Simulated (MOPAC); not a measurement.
# AM1 run of C7H3F5 (2,3,4,5,6-pentafluorotoluene)

What is the adiabatic ionisation energy of C7H3F5 (2,3,4,5,6-pentafluorotoluene) at AM1? 

The results are computed with MOPAC 23.2.5.

9 further runs of the same task are left out: 9 set aside as unsound or not needed.

**What was measured.**

CRC Handbook of Chemistry and Physics quotes, for the gas at 298.15 K: heat of formation -201.4 kcal/mol.

The runs below are set against these values where they give the same quantity.

**1. The molecule**

C7H3F5: 15 atoms, total charge 0, spin state singlet. SMILES: `Cc1c(F)c(F)c(F)c(F)c1F`. All atoms were displaced at random from a relaxed shape. The run starts from this shape.

Bond lengths: C1–C2 1.492 Å, C2–C3 1.400 Å, C3–F4 1.347 Å, C3–C5 1.394 Å, C5–F6 1.328 Å, C5–C7 1.380 Å, C7–F8 1.340 Å, C7–C9 1.401 Å, C9–F10 1.325 Å, C2–C11 1.412 Å, C9–C11 1.365 Å, C11–F12 1.356 Å, C1–H13 1.122 Å, C1–H14 1.076 Å, C1–H15 1.095 Å. Some angles: C1–C2–C3 122.2°, C1–C2–C11 121.7°, C3–C2–C11 116.2°, C2–C3–F4 118.5°, C2–C3–C5 122.4°, F4–C3–C5 119.1°, C3–C5–F6 119.5°, C3–C5–C7 119.2°, F6–C5–C7 121.3°, C5–C7–F8 119.6°.

**2. A structure relaxation at AM1**

job.mop reads:

```
am1 precise disp mullik ef gnorm=0.02 cycles=300 aux(precision=6) threads=1
job C7H3F5

C     -1.158204    -1.790914    -0.711302
C     -0.392262    -0.598275    -0.244796
C     -0.870795     0.706578    -0.410246
F     -2.056611     0.884335    -1.023350
C     -0.160381     1.823699     0.026803
F     -0.673215     3.035254    -0.150509
C      1.059450     1.644355     0.647424
F      1.754400     2.712697     1.062332
C      1.578152     0.354381     0.822000
F      2.745449     0.177574     1.424046
C      0.867052    -0.724636     0.381497
F      1.347909    -1.977961     0.570931
H     -1.817422    -2.141676     0.126106
H     -0.499178    -2.602425    -0.967270
H     -1.775857    -1.518219    -1.573619
```

Started as:

```bash
mopac job.mop
```

job.out:

```text
MOPAC v23.2.5
AM1 CALCULATION RESULTS
[...]
 *  GNORM      - EXIT WHEN GRADIENT NORM DROPS BELOW 0.020
[...]
           Empirical Formula: C7 H3 F5  =    15 atoms
      MOLECULAR POINT GROUP   :   C1
[...]
 CYCLE:     1 TIME:   0.008 TIME LEFT:  2.00D  GRAD.:   145.102 HEAT: -191.5384
[...]
 CYCLE:    42 TIME:   0.000 TIME LEFT:  2.00D  GRAD.:     0.017 HEAT: -198.4549
[...]
     SCF FIELD WAS ACHIEVED
[...]
                              SUM =       -198.45486 KCAL/MOL = FINAL HEAT OF FORMATION
          TOTAL ENERGY            =      -3362.70582 EV
          ELECTRONIC ENERGY       =     -12755.69908 EV
          CORE-CORE REPULSION     =       9392.99325 EV
          COSMO AREA              =        172.39 SQUARE ANGSTROMS
          COSMO VOLUME            =        172.01 CUBIC ANGSTROMS
          GRADIENT NORM           =          0.01651          =       0.00426 PER ATOM
          IONIZATION POTENTIAL    =          9.999523 EV
          HOMO LUMO ENERGIES (EV) =        -10.000 -1.098
          NO. OF FILLED LEVELS    =         33
          MOLECULAR WEIGHT        =        182.0927         POINT GROUP:  C1
[...]
                             CARTESIAN COORDINATES
   1    C       -1.164101051    -1.783631605    -0.706392112
   2    C       -0.394481390    -0.605176415    -0.247764199
   3    C       -0.902309270     0.695972373    -0.427767961
   4    F       -2.095736199     0.883722948    -1.033975435
   5    C       -0.177067096     1.830781026     0.017076485
   6    F       -0.678373848     3.070417928    -0.164140707
   7    C        1.075602905     1.658443589     0.652910207
   8    F        1.772078912     2.731230613     1.080328961
   9    C        1.593639162     0.354329933     0.837666919
  10    F        2.787433445     0.180503896     1.442216446
  11    C        0.852964555    -0.767470692     0.385413121
  12    F        1.367358396    -2.003699117     0.570171006
  13    H       -1.835239407    -2.141053813     0.115768853
[...]
              NET ATOMIC CHARGES AND DIPOLE CONTRIBUTIONS
  ATOM NO.   TYPE          CHARGE      No. of ELECS.   s-Pop       p-Pop
    1          C          -0.184307        4.1843     1.21348     2.97082
    2          C          -0.100417        4.1004     1.19898     2.90144
    3          C           0.088202        3.9118     1.18150     2.73030
    4          F          -0.074781        7.0748     1.91644     5.15834
    5          C           0.037780        3.9622     1.18479     2.77743
    6          F          -0.066466        7.0665     1.91609     5.15037
    7          C           0.064860        3.9351     1.18188     2.75326
    8          F          -0.063751        7.0638     1.91594     5.14781
    9          C           0.037784        3.9622     1.18479     2.77743
   10          F          -0.066465        7.0665     1.91609     5.15037
   11          C           0.088153        3.9118     1.18151     2.73033
   12          F          -0.074776        7.0748     1.91644     5.15834
[...]
 DIPOLE           X         Y         Z       TOTAL
 POINT-CHG.    -1.228    -1.879    -0.728     2.360
 HYBRID         0.162     0.255     0.109     0.322
 SUM           -1.066    -1.623    -0.619     2.038
[...]
 * JOB ENDED NORMALLY *
[...]
```

Run time: 0.18 s. Hardware: 1 thread of Intel Xeon 6975P-C (Granite Rapids), shared host.

Steps, from the record of the run:

| step | energy from the first frame kept (eV) | largest force (eV/Å) |
| --- | --- | --- |
| 0 | 0.0000 | 3.7573 |
| 2 | -0.2702 | 1.1108 |
| 4 | -0.2940 | 0.5872 |
| 6 | -0.2982 | 0.1997 |
| 8 | -0.2992 | 0.0757 |
| 10 | -0.2995 | 0.1174 |
| 12 | -0.2996 | 0.0900 |
| 14 | -0.2996 | 0.1250 |
| 16 | -0.2997 | 0.0846 |
| 18 | -0.2997 | 0.0879 |
| 20 | -0.2998 | 0.0714 |
| 22 | -0.2999 | 0.0212 |
| 24 | -0.2999 | 0.0131 |
| 26 | -0.2999 | 0.0094 |
| 28 | -0.2999 | 0.0021 |
| 30 | -0.2999 | 0.0024 |
| 32 | -0.2999 | 0.0018 |
| 34 | -0.2999 | 0.0013 |
| 36 | -0.2999 | 0.0008 |
| 38 | -0.2999 | 0.0008 |
| 40 | -0.2999 | 0.0006 |
| 41 | -0.2999 | 0.0005 |

After the run. Bond lengths: C1–C2 1.480 Å, C2–C3 1.408 Å, C3–F4 1.352 Å, C3–C5 1.418 Å, C5–F6 1.349 Å, C5–C7 1.415 Å, C7–F8 1.349 Å, C7–C9 1.415 Å, C9–F10 1.349 Å, C2–C11 1.408 Å, C9–C11 1.418 Å, C11–F12 1.352 Å, C1–H13 1.120 Å, C1–H14 1.119 Å, C1–H15 1.118 Å. Some angles: C1–C2–C3 120.6°, C1–C2–C11 120.5°, C3–C2–C11 118.9°, C2–C3–F4 120.3°, C2–C3–C5 121.0°, F4–C3–C5 118.8°, C3–C5–F6 120.2°, C3–C5–C7 119.7°, F6–C5–C7 120.1°, C5–C7–F8 120.2°.

**3. The doublet cation: a structure relaxation at AM1**

mol.mop reads:

```
AM1 DISP DOUBLET GNORM=0.05 CHARGE=1 CYCLES=300 THREADS=1 AUX(PRECISION=6)
optimise of C7H3F5

C -1.164101 1 -1.783632 1 -0.706392 1
C -0.394481 1 -0.605176 1 -0.247764 1
C -0.902309 1 0.695972 1 -0.427768 1
F -2.095736 1 0.883723 1 -1.033975 1
C -0.177067 1 1.830781 1 0.017076 1
F -0.678374 1 3.070418 1 -0.164141 1
C 1.075603 1 1.658444 1 0.652910 1
F 1.772079 1 2.731231 1 1.080329 1
C 1.593639 1 0.354330 1 0.837667 1
F 2.787433 1 0.180504 1 1.442216 1
C 0.852965 1 -0.767471 1 0.385413 1
F 1.367358 1 -2.003699 1 0.570171 1
H -1.835239 1 -2.141054 1 0.115769 1
H -0.476523 1 -2.619718 1 -0.987989 1
H -1.798089 1 -1.522741 1 -1.590153 1
```

Started as:

```bash
mopac mol.mop
```

mol.out:

```text
MOPAC v23.2.5
AM1 CALCULATION RESULTS
[...]
 *  GNORM      - EXIT WHEN GRADIENT NORM DROPS BELOW 0.050
[...]
           Empirical Formula: C7 H3 F5  =    15 atoms
      MOLECULAR POINT GROUP   :   C1
[...]
 CYCLE:     1 TIME:   0.008 TIME LEFT:  2.00D  GRAD.:   152.049 HEAT:  25.82303
[...]
 CYCLE:    45 TIME:   0.000 TIME LEFT:  2.00D  GRAD.:     0.039 HEAT:  17.88262
[...]
     SCF FIELD WAS ACHIEVED
[...]
                              SUM =         17.88262 KCAL/MOL = FINAL HEAT OF FORMATION
          TOTAL ENERGY            =      -3353.32454 EV
          ELECTRONIC ENERGY       =     -12736.04136 EV
          CORE-CORE REPULSION     =       9382.71682 EV
          COSMO AREA              =        172.88 SQUARE ANGSTROMS
          COSMO VOLUME            =        172.63 CUBIC ANGSTROMS
          GRADIENT NORM           =          0.03938          =       0.01017 PER ATOM
          IONIZATION POTENTIAL    =         15.146028 EV
          ALPHA SOMO LUMO (EV)    =        -15.146 -7.515
          BETA  SOMO LUMO (EV)    =        -15.452 -8.740
          NO. OF ALPHA ELECTRONS  =         33
          NO. OF BETA  ELECTRONS  =         32
          MOLECULAR WEIGHT        =        182.0927         POINT GROUP:  Cs
[...]
                             CARTESIAN COORDINATES
   1    C       -1.177035308    -1.803468316    -0.714171339
   2    C       -0.406417232    -0.623395856    -0.254647290
   3    C       -0.915020814     0.677304258    -0.435238209
   4    F       -2.083595959     0.887737108    -1.027428693
   5    C       -0.165611728     1.854442875     0.024738153
   6    F       -0.681399302     3.060184253    -0.166004993
   7    C        1.092021033     1.683763964     0.662955516
   8    F        1.785279690     2.751076300     1.087924916
   9    C        1.609952777     0.373805740     0.847517259
  10    F        2.779532224     0.174451700     1.438008914
  11    C        0.840999716    -0.786606168     0.378127345
  12    F        1.367415262    -1.989363567     0.570578380
  13    H       -1.852915159    -2.162560013     0.106479806
[...]
              NET ATOMIC CHARGES AND DIPOLE CONTRIBUTIONS
  ATOM NO.   TYPE          CHARGE      No. of ELECS.   s-Pop       p-Pop
    1          C          -0.208688        4.2087     1.21966     2.98902
    2          C          -0.154250        4.1543     1.20863     2.94562
    3          C           0.244011        3.7560     1.20527     2.55072
    4          F           0.028271        6.9717     1.91169     5.06004
    5          C           0.147490        3.8525     1.20823     2.64428
    6          F           0.036541        6.9635     1.91134     5.05212
    7          C           0.036318        3.9637     1.18097     2.78271
    8          F          -0.000700        7.0007     1.91704     5.08366
    9          C           0.147610        3.8524     1.20822     2.64417
   10          F           0.036539        6.9635     1.91136     5.05211
   11          C           0.243901        3.7561     1.20523     2.55087
   12          F           0.028167        6.9718     1.91172     5.06011
[...]
 DIPOLE           X         Y         Z       TOTAL
 POINT-CHG.    -1.651    -2.510    -0.955     3.153
 HYBRID         0.226     0.346     0.134     0.434
 SUM           -1.426    -2.165    -0.821     2.719
[...]
                    (S**2)  =    0.917322
[...]
 * JOB ENDED NORMALLY *
[...]
```

It took 0.36 s on 1 thread of Intel Xeon 6975P-C (Granite Rapids), shared host.

Step by step:

| step | energy from the first frame kept (eV) | largest force (eV/Å) |
| --- | --- | --- |
| 0 | 0.0000 | 3.1684 |
| 2 | -0.1863 | 1.2488 |
| 4 | -0.2035 | 1.6206 |
| 6 | -0.2402 | 0.9870 |
| 8 | -0.2611 | 0.4690 |
| 10 | -0.2704 | 0.2695 |
| 12 | -0.2720 | 0.1840 |
| 14 | -0.2745 | 0.1304 |
| 16 | -0.2765 | 0.0913 |
| 18 | -0.2785 | 0.1561 |
| 20 | -0.2957 | 0.3416 |
| 22 | -0.3218 | 0.5566 |
| 24 | -0.3371 | 0.2211 |
| 26 | -0.3412 | 0.4286 |
| 28 | -0.3413 | 0.3646 |
| 30 | -0.3438 | 0.0958 |
| 32 | -0.3442 | 0.0343 |
| 34 | -0.3443 | 0.0156 |
| 36 | -0.3443 | 0.0113 |
| 38 | -0.3443 | 0.0083 |
| 40 | -0.3443 | 0.0027 |
| 42 | -0.3443 | 0.0022 |
| 44 | -0.3443 | 0.0009 |

After the run. Bond lengths: C1–C2 1.482 Å, C2–C3 1.408 Å, C3–F4 1.327 Å, C3–C5 1.469 Å, C5–F6 1.325 Å, C5–C7 1.421 Å, C7–F8 1.342 Å, C7–C9 1.421 Å, C9–F10 1.325 Å, C2–C11 1.408 Å, C9–C11 1.469 Å, C11–F12 1.327 Å, C1–H13 1.122 Å, C1–H14 1.120 Å, C1–H15 1.120 Å. Some angles: C1–C2–C3 120.5°, C1–C2–C11 120.5°, C3–C2–C11 119.0°, C2–C3–F4 121.5°, C2–C3–C5 121.0°, F4–C3–C5 117.5°, C3–C5–F6 119.0°, C3–C5–C7 119.7°, F6–C5–C7 121.2°, C5–C7–F8 120.3°.

**4. What came out**

Level: AM1.

| quantity | value |
| --- | --- |
| run 1, AM1: total energy at the end | -123.57716 Eh |
| run 1, AM1: dipole moment | 2.04 D |
| run 1, AM1: HOMO energy | -10.00 eV |
| run 1, AM1: LUMO energy | -1.10 eV |
| run 1, AM1: HOMO–LUMO gap | 8.90 eV |
| run 1, AM1: heat of formation | -198.5 kcal/mol |
| doublet cation: total energy at the end | -123.23240 Eh |
| doublet cation: HOMO energy (over α and β) | -15.15 eV |
| doublet cation: LUMO energy (over α and β) | -8.74 eV |
| doublet cation: heat of formation | 17.9 kcal/mol |
| doublet cation: ⟨S²⟩ | 0.917 |
| adiabatic ionisation energy (to the doublet cation, no zero-point term) | 9.381 eV |

In words: The adiabatic ionisation energy (to the doublet cation, no zero-point term) is 9.38 eV (216 kcal/mol). The optimisation (run 1, AM1) took 41 steps and changed the energy by -0.300 eV. Mulliken charges (run 1, AM1) run from -0.32 on C1 to +0.16 on H15. The measured heat of formation at 298 K is -201.4 kcal/mol (CRC Handbook of Chemistry and Physics); the method is off by +3.0 kcal/mol. ⟨S²⟩ (doublet cation) is 0.92 where a pure doublet has 0.75: the reference is spin-contaminated. The optimisation (doublet cation) took 44 steps and changed the energy by -0.344 eV.
